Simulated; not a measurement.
# C₃H₉Al + ZnH₂S₂: a complex and its separated parts, part 2 of 3

Gaussian basis. The steps go on from the part before.

### 9 PBE0-D4/def2-TZVPP

The inputs:

parta/in.yaml

```yaml
crystal:
  periodic: [false, false, false]
  atoms:
    - {symbol: Al, position_ang: [-0.679390, -0.545912, -0.328921]}
    - {symbol: C, position_ang: [0.339158, -2.074311, -1.008911]}
    - {symbol: C, position_ang: [-1.853161, 0.488010, -1.507565]}
    - {symbol: C, position_ang: [-0.589767, -0.094474, 1.575128]}
    - {symbol: H, position_ang: [1.334188, -2.140467, -0.558180]}
    - {symbol: H, position_ang: [-0.174162, -3.010242, -0.755466]}
    - {symbol: H, position_ang: [0.457668, -2.061402, -2.095567]}
    - {symbol: H, position_ang: [-1.698010, 0.274685, -2.568201]}
    - {symbol: H, position_ang: [-1.730067, 1.565531, -1.357225]}
    - {symbol: H, position_ang: [-2.904215, 0.269263, -1.283175]}
    - {symbol: H, position_ang: [-1.348905, -0.659841, 2.130075]}
    - {symbol: H, position_ang: [-0.787376, 0.963786, 1.768078]}
    - {symbol: H, position_ang: [0.375052, -0.348664, 2.023298]}
basis:
  gaussian: {orbitals: def2-TZVPP}
hamiltonian: {xc: pbe0, dispersion: d4}
output: {orbitals: {seedname: orbitals}}
```

partb/in.yaml

```yaml
crystal:
  periodic: [false, false, false]
  atoms:
    - {symbol: H, position_ang: [2.394112, 0.212985, -1.283801]}
    - {symbol: S, position_ang: [1.299551, 0.994337, -1.276450]}
    - {symbol: Zn, position_ang: [1.770055, 1.810690, 0.668651]}
    - {symbol: S, position_ang: [2.232457, 2.660415, 2.601381]}
    - {symbol: H, position_ang: [1.562813, 1.695614, 3.256653]}
basis:
  gaussian: {orbitals: def2-TZVPP}
hamiltonian: {xc: pbe0, dispersion: d4}
output: {orbitals: {seedname: orbitals}}
```

The same command starts each run, in its folder.

On the command line:

```
$ dft run in.yaml --threads 4 --pin off --events-out ev --progress --plain --max-ram 63488MiB --backend cpu
```

Log of parta, shortened:

```text
Functional definition: PBE0
  name "PBE0"
  cite "Adamo & Barone, J. Chem. Phys. 110, 6158 (1999) doi:10.1063/1.478522"
  cite "Perdew, Burke & Ernzerhof, Phys. Rev. Lett. 77, 3865 (1996) doi:10.1103/PhysRevLett.77.3865"
  parent pbe
[...]
1371 factors; their error is unknown
[...]
mean field -9849.64607326 eV, -361.9678168624 hartree, gradient 4.0e-5 eV, S^2 0.000000; 0 other end points of the search recorded, 0 dependent functions left out
reference -9849.64610999 eV, -361.9678182123 hartree; 20, 20 occupied and 241, 241 virtual orbitals, 1371 factors
Total energy: -9849.81777924 eV, -361.9741269409 hartree
```

Output in partb, shortened:

```text
[... 5 set-up lines as earlier in the session ...]
[...]
1332 factors; their error is unknown
[...]
mean field -70111.61549672 eV, -2576.5543461447 hartree, gradient 6.0e-5 eV, S^2 0.000000; 0 other end points of the search recorded, 0 dependent functions left out
reference -70111.61552482 eV, -2576.5543471773 hartree; 32, 32 occupied and 144, 144 virtual orbitals, 1332 factors
Total energy: -70111.70290112 eV, -2576.5575581971 hartree
```

Wall times: 1.9 s (parta), 1.2 s (partb) on 4 threads of AMD EPYC 7R13, shared host.

### 10 B3LYP-D4/def2-TZVPP

The same edit goes into each in.yaml of step 9 (parta, partb):

```diff
-hamiltonian: {xc: pbe0, dispersion: d4}
-output: {orbitals: {seedname: orbitals}}
+hamiltonian: {xc: {name: B3LYP}, dispersion: d4}
```

One command serves all of them, each in its own folder.

On the command line:

```
$ dft run in.yaml --threads 4 --pin off --events-out ev --progress --plain --max-ram 63488MiB --backend cpu
```

Output in parta, shortened:

```text
Functional definition: B3LYP
  name "B3LYP"
  cite "Stephens, Devlin, Chabalowski & Frisch, J. Phys. Chem. 98, 11623 (1994) doi:10.1021/j100096a001"
[... 2 set-up lines as earlier in the session ...]
  cite "Vosko, Wilk & Nusair, Can. J. Phys. 58, 1200 (1980) doi:10.1139/p80-159"
[...]
1364 factors; their error is unknown
[...]
mean field -9857.95422627 eV, -362.2731358539 hartree, gradient 7.9e-5 eV, S^2 0.000000; 0 other end points of the search recorded, 0 dependent functions left out
reference -9857.95454522 eV, -362.2731475752 hartree; 20, 20 occupied and 241, 241 virtual orbitals, 1364 factors
Total energy: -9858.27555062 eV, -362.2849443060 hartree
```

Log of partb, shortened:

```text
[... 6 set-up lines as earlier in the session ...]
[...]
1274 factors; their error is unknown
[...]
mean field -70128.31261588 eV, -2577.1679539560 hartree, gradient 5.7e-5 eV, S^2 0.000000; 0 other end points of the search recorded, 0 dependent functions left out
reference -70128.31284773 eV, -2577.1679624763 hartree; 32, 32 occupied and 144, 144 virtual orbitals, 1274 factors
Total energy: -70128.48002902 eV, -2577.1741062755 hartree
```

They took 1.7 s (parta), 1.1 s (partb) on 4 threads of AMD EPYC 7R13, shared host.

### 11 r2SCAN0-D4/def2-TZVPP

Each input of step 10 (parta, partb) changes in the same lines:

```diff
-hamiltonian: {xc: {name: B3LYP}, dispersion: d4}
+hamiltonian: {xc: {name: r2SCAN0}, dispersion: d4}
```

The same command starts each run, in its folder.

On the command line:

```
$ dft run in.yaml --threads 4 --pin off --events-out ev --progress --plain --max-ram 63488MiB --backend cpu
```

Log of parta, shortened:

```text
Functional definition: r2SCAN0
  name "r2SCAN0"
  cite "Bursch, Neugebauer, Ehlert & Grimme, J. Chem. Phys. 156, 134105 (2022) doi:10.1063/5.0086040"
[... 3 set-up lines as earlier in the session ...]
[...]
1371 factors; their error is unknown
[...]
mean field -9853.73364678 eV, -362.1180324186 hartree, gradient 5.4e-5 eV, S^2 0.000000; 0 other end points of the search recorded, 0 dependent functions left out
reference -9853.73365789 eV, -362.1180328268 hartree; 20, 20 occupied and 241, 241 virtual orbitals, 1371 factors
Total energy: -9853.79543113 eV, -362.1203029517 hartree
```

Log of partb, shortened:

```text
[... 6 set-up lines as earlier in the session ...]
[...]
1332 factors; their error is unknown
[...]
mean field -70122.83088054 eV, -2576.9665038978 hartree, gradient 6.5e-5 eV, S^2 0.000000; 0 other end points of the search recorded, 0 dependent functions left out
reference -70122.83088978 eV, -2576.9665042375 hartree; 32, 32 occupied and 144, 144 virtual orbitals, 1332 factors
Total energy: -70122.86025694 eV, -2576.9675834607 hartree
```

Wall times: 2.7 s (parta), 2.1 s (partb) on 4 threads of AMD EPYC 7R13, shared host.

### 12 BHLYP-D4/def2-TZVPP

Each input of step 11 (parta, partb) changes in the same lines:

```diff
-hamiltonian: {xc: {name: r2SCAN0}, dispersion: d4}
+hamiltonian: {xc: {name: BHLYP}, dispersion: d4}
```

The same command starts each run, in its folder.

On the command line:

```
$ dft run in.yaml --threads 4 --pin off --events-out ev --progress --plain --max-ram 63488MiB --backend cpu
```

Output in parta, shortened:

```text
Functional definition: BHLYP
  name "BHLYP"
  cite "Becke, J. Chem. Phys. 98, 1372 (1993) doi:10.1063/1.464304"
[... 2 set-up lines as earlier in the session ...]
[...]
1499 factors; their error is unknown
[...]
mean field -9854.83782923 eV, -362.1586103751 hartree, gradient 7.5e-5 eV, S^2 0.000000; 0 other end points of the search recorded, 0 dependent functions left out
reference -9854.83804316 eV, -362.1586182369 hartree; 20, 20 occupied and 241, 241 virtual orbitals, 1499 factors
Total energy: -9855.08601370 eV, -362.1677309863 hartree
```

Output in partb, shortened:

```text
[... 5 set-up lines as earlier in the session ...]
[...]
1428 factors; their error is unknown
[...]
mean field -70124.65938500 eV, -2577.0337001974 hartree, gradient 8.3e-5 eV, S^2 0.000000; 0 other end points of the search recorded, 0 dependent functions left out
reference -70124.65954099 eV, -2577.0337059299 hartree; 32, 32 occupied and 144, 144 virtual orbitals, 1428 factors
Total energy: -70124.80957062 eV, -2577.0392194173 hartree
```

They took 1.6 s (parta), 1.1 s (partb) on 4 threads of AMD EPYC 7R13, shared host.

### 13 CAM-B3LYP-D4/def2-TZVPP

Each input of step 12 (parta, partb) changes in the same lines:

```diff
-hamiltonian: {xc: {name: BHLYP}, dispersion: d4}
+hamiltonian: {xc: {name: CAM-B3LYP}, dispersion: d4}
```

The same command starts each run, in its folder.

On the command line:

```
$ dft run in.yaml --threads 4 --pin off --events-out ev --progress --plain --max-ram 63488MiB --backend cpu
```

Log of parta, shortened:

```text
Functional definition: CAM-B3LYP
  name "CAM-B3LYP"
  cite "Yanai, Tew & Handy, Chem. Phys. Lett. 393, 51 (2004) doi:10.1016/j.cplett.2004.06.011"
  cite "Iikura, Tsuneda, Yanai & Hirao, J. Chem. Phys. 115, 3540 (2001) doi:10.1063/1.1383587"
[... 2 set-up lines as earlier in the session ...]
[...]
  # Exact exchange under (alpha + beta erf(omega r))/r, Becke's under what is left of 1/r.
[...]
1359 factors; their error is unknown
378 factors; integrals over basis functions are off by at most 8.9e-6 eV
[...]
mean field -9855.09461186 eV, -362.1680469629 hartree, gradient 1.7e-5 eV, S^2 0.000000; 0 other end points of the search recorded, 0 dependent functions left out
reference -9855.09476768 eV, -362.1680526891 hartree; 20, 20 occupied and 241, 241 virtual orbitals, 1359 factors
Total energy: -9855.26938013 eV, -362.1744695783 hartree
```

Output in partb, shortened:

```text
[... 6 set-up lines as earlier in the session ...]
[...]
1256 factors; their error is unknown
200 factors; integrals over basis functions are off by at most 6.4e-5 eV
[...]
mean field -70129.52572161 eV, -2577.2125347694 hartree, gradient 3.1e-5 eV, S^2 0.000000; 0 other end points of the search recorded, 0 dependent functions left out
reference -70129.52583443 eV, -2577.2125389155 hartree; 32, 32 occupied and 144, 144 virtual orbitals, 1256 factors
Total energy: -70129.61733047 eV, -2577.2159013327 hartree
```

Times: 1.8 s (parta), 1.3 s (partb) on 4 threads of AMD EPYC 7R13, shared host.

### 14 wB97X-V/def2-TZVPP

The same edit goes into each in.yaml of step 13 (parta, partb):

```diff
-hamiltonian: {xc: {name: CAM-B3LYP}, dispersion: d4}
+hamiltonian: {xc: {name: wB97X-V}}
```

One command serves all of them, each in its own folder.

On the command line:

```
$ dft run in.yaml --threads 4 --pin off --events-out ev --progress --plain --max-ram 63488MiB --backend cpu
```

Output in parta, shortened:

```text
Functional definition: wB97X-V
  name "wB97X-V"
  cite "Mardirossian & Head-Gordon, Phys. Chem. Chem. Phys. 16, 9904 (2014) doi:10.1039/C3CP54374A"
[... 2 set-up lines as earlier in the session ...]
[...]
      + integral(e_c_pw_opposite_spin*poly(b97_u_opposite, cos0, cos1)) + vv10(b, c)
1359 factors; their error is unknown
369 factors; integrals over basis functions are off by at most 1.1e-5 eV
[...]
mean field -9854.91240191 eV, -362.1613508707 hartree, gradient 2.7e-5 eV, S^2 0.000000; 0 other end points of the search recorded, 0 dependent functions left out
reference -9854.91239960 eV, -362.1613507859 hartree; 20, 20 occupied and 241, 241 virtual orbitals, 1359 factors
Total energy: -9854.91239960 eV, -362.1613507859 hartree
```

Log of partb, shortened:

```text
[... 5 set-up lines as earlier in the session ...]
[...]
      + integral(e_c_pw_opposite_spin*poly(b97_u_opposite, cos0, cos1)) + vv10(b, c)
1236 factors; their error is unknown
200 factors; integrals over basis functions are off by at most 2.5e-5 eV
[...]
mean field -70118.01590232 eV, -2576.7895567121 hartree, gradient 4.9e-5 eV, S^2 0.000000; 0 other end points of the search recorded, 0 dependent functions left out
reference -70118.01590046 eV, -2576.7895566435 hartree; 32, 32 occupied and 144, 144 virtual orbitals, 1236 factors
Total energy: -70118.01590046 eV, -2576.7895566435 hartree
```

Wall times: 3.7 s (parta), 2.6 s (partb) on 4 threads of AMD EPYC 7R13, shared host.

### 15 wB97M-V/def2-TZVPP

The same edit goes into each in.yaml of step 14 (parta, partb):

```diff
-hamiltonian: {xc: {name: wB97X-V}}
+hamiltonian: {xc: {name: wB97M-V}}
```

One command serves all of them, each in its own folder.

On the command line:

```
$ dft run in.yaml --threads 4 --pin off --events-out ev --progress --plain --max-ram 63488MiB --backend cpu
```

parta printed, shortened:

```text
Functional definition: wB97M-V
  name "wB97M-V"
  cite "Mardirossian & Head-Gordon, J. Chem. Phys. 144, 214110 (2016) doi:10.1063/1.4952647"
[... 2 set-up lines as earlier in the session ...]
  # Of w^i u^j: cxij and so on, Table III.
[...]
  gx(w, u) = 1 - cx + cx01*u + cx10*w
[...]
      + integral(e_c_pw_mod_opposite_spin*gos(b97_w_opposite, b97_u_opposite)) + vv10(b, c)
1343 factors; their error is unknown
369 factors; integrals over basis functions are off by at most 1.1e-5 eV
[...]
mean field -9854.25150433 eV, -362.1370633326 hartree, gradient 1.9e-5 eV, S^2 0.000000; 0 other end points of the search recorded, 0 dependent functions left out
reference -9854.25156008 eV, -362.1370653812 hartree; 20, 20 occupied and 241, 241 virtual orbitals, 1343 factors
Total energy: -9854.25156008 eV, -362.1370653812 hartree
```

Output in partb, shortened:

```text
[... 5 set-up lines as earlier in the session ...]
  # Of w^i u^j: cxij and so on, Table III.
[...]
  gx(w, u) = 1 - cx + cx01*u + cx10*w
[...]
      + integral(e_c_pw_mod_opposite_spin*gos(b97_w_opposite, b97_u_opposite)) + vv10(b, c)
1236 factors; their error is unknown
200 factors; integrals over basis functions are off by at most 2.5e-5 eV
[...]
mean field -70122.02876673 eV, -2576.9370267590 hartree, gradient 4.9e-5 eV, S^2 0.000000; 0 other end points of the search recorded, 0 dependent functions left out
reference -70122.02881232 eV, -2576.9370284346 hartree; 32, 32 occupied and 144, 144 virtual orbitals, 1236 factors
Total energy: -70122.02881232 eV, -2576.9370284346 hartree
```

They took 4 s (parta), 3 s (partb) on 4 threads of AMD EPYC 7R13, shared host.

### 16 B2PLYP/def2-TZVPP

Changes to parta/in.yaml since step 15:

```diff
@@ -18,2 +18,2 @@
   gaussian: {orbitals: def2-TZVPP}
-hamiltonian: {xc: {name: wB97M-V}}
+hamiltonian: {xc: {name: B2PLYP}}
```

Changes to partb/in.yaml since step 15:

```diff
@@ -10,2 +10,3 @@
   gaussian: {orbitals: def2-TZVPP}
-hamiltonian: {xc: {name: wB97M-V}}
+hamiltonian: {xc: {name: B2PLYP}}
+correlation: {frozen_orbitals: {H: 0, S: 5, Zn: 9}}
```

One command serves all of them, each in its own folder.

On the command line:

```
$ dft run in.yaml --threads 4 --pin off --events-out ev --progress --plain --max-ram 63488MiB --backend cpu
```

Log of parta, shortened:

```text
Functional definition: B2PLYP
  name "B2PLYP"
  cite "Grimme, J. Chem. Phys. 124, 034108 (2006) doi:10.1063/1.2148954"
[... 2 set-up lines as earlier in the session ...]
[...]
1483 factors; integrals over basis functions are off by at most 1.2e-3 eV
[...]
mean field -9844.93722771 eV, -361.7947699801 hartree, gradient 8.1e-6 eV, S^2 0.000000; 0 other end points of the search recorded, 0 dependent functions left out
8 core orbitals not correlated: weight in the atoms' cores, before any rotation towards them, 1.000 or more for the frozen orbitals, at most 0.000 for the correlated occupied ones
reference -9844.93742856 eV, -361.7947773613 hartree; 12, 12 occupied and 241, 241 virtual orbitals, 1483 factors
second order -20.53534122 eV of doubles, -0.00000000 eV of singles
Total energy: -9850.48197069 eV, -361.9985355263 hartree
```

Log of partb, shortened:

```text
[... 5 set-up lines as earlier in the session ...]
[...]
1081 factors; integrals over basis functions are off by at most 1.1e-3 eV
[...]
mean field -70103.82468296 eV, -2576.2680390197 hartree, gradient 7.5e-6 eV, S^2 0.000000; 0 other end points of the search recorded, 0 dependent functions left out
19 core orbitals not correlated: weight in the atoms' cores, before any rotation towards them, 1.000 or more for the frozen orbitals, at most 0.000 for the correlated occupied ones
reference -70103.82482883 eV, -2576.2680443804 hartree; 13, 13 occupied and 144, 144 virtual orbitals, 1081 factors
second order -27.98321168 eV of doubles, -0.00000000 eV of singles
Total energy: -70111.38029599 eV, -2576.5457026771 hartree
```

They took 3.1 s (parta), 1.9 s (partb) on 4 threads of AMD EPYC 7R13, shared host.

### 17 PBE-QIDH/def2-TZVPP

The same edit goes into each in.yaml of step 16 (parta, partb):

```diff
-hamiltonian: {xc: {name: B2PLYP}}
+hamiltonian: {xc: {name: PBE-QIDH}}
```

Each run has its own folder and the same command.

On the command line:

```
$ dft run in.yaml --threads 4 --pin off --events-out ev --progress --plain --max-ram 63488MiB --backend cpu
```

Log of parta, shortened:

```text
Functional definition: PBE-QIDH
  name "PBE-QIDH"
  cite "Brémond, Sancho-García, Pérez-Jiménez & Adamo, J. Chem. Phys. 141, 031101 (2014) doi:10.1063/1.4890314"
[... 1 set-up line as earlier in the session ...]
[...]
1483 factors; integrals over basis functions are off by at most 1.2e-3 eV
[...]
mean field -9840.47315336 eV, -361.6307182737 hartree, gradient 6.1e-6 eV, S^2 0.000000; 0 other end points of the search recorded, 0 dependent functions left out
8 core orbitals not correlated: weight in the atoms' cores, before any rotation towards them, 1.000 or more for the frozen orbitals, at most 0.000 for the correlated occupied ones
reference -9840.47316799 eV, -361.6307188113 hartree; 12, 12 occupied and 241, 241 virtual orbitals, 1483 factors
second order -19.08139919 eV of doubles, -0.00000000 eV of singles
Total energy: -9846.83363439 eV, -361.8644616402 hartree
```

Output in partb, shortened:

```text
[... 4 set-up lines as earlier in the session ...]
[...]
1081 factors; integrals over basis functions are off by at most 1.1e-3 eV
[...]
mean field -70091.55140017 eV, -2575.8170041965 hartree, gradient 4.9e-6 eV, S^2 0.000000; 0 other end points of the search recorded, 0 dependent functions left out
19 core orbitals not correlated: weight in the atoms' cores, before any rotation towards them, 1.000 or more for the frozen orbitals, at most 0.000 for the correlated occupied ones
reference -70091.55141149 eV, -2575.8170046122 hartree; 13, 13 occupied and 144, 144 virtual orbitals, 1081 factors
second order -26.06414768 eV of doubles, -0.00000000 eV of singles
Total energy: -70100.23946071 eV, -2576.1362845323 hartree
```

Times: 3.2 s (parta), 2 s (partb) on 4 threads of AMD EPYC 7R13, shared host.

[end of part 2 of 3]
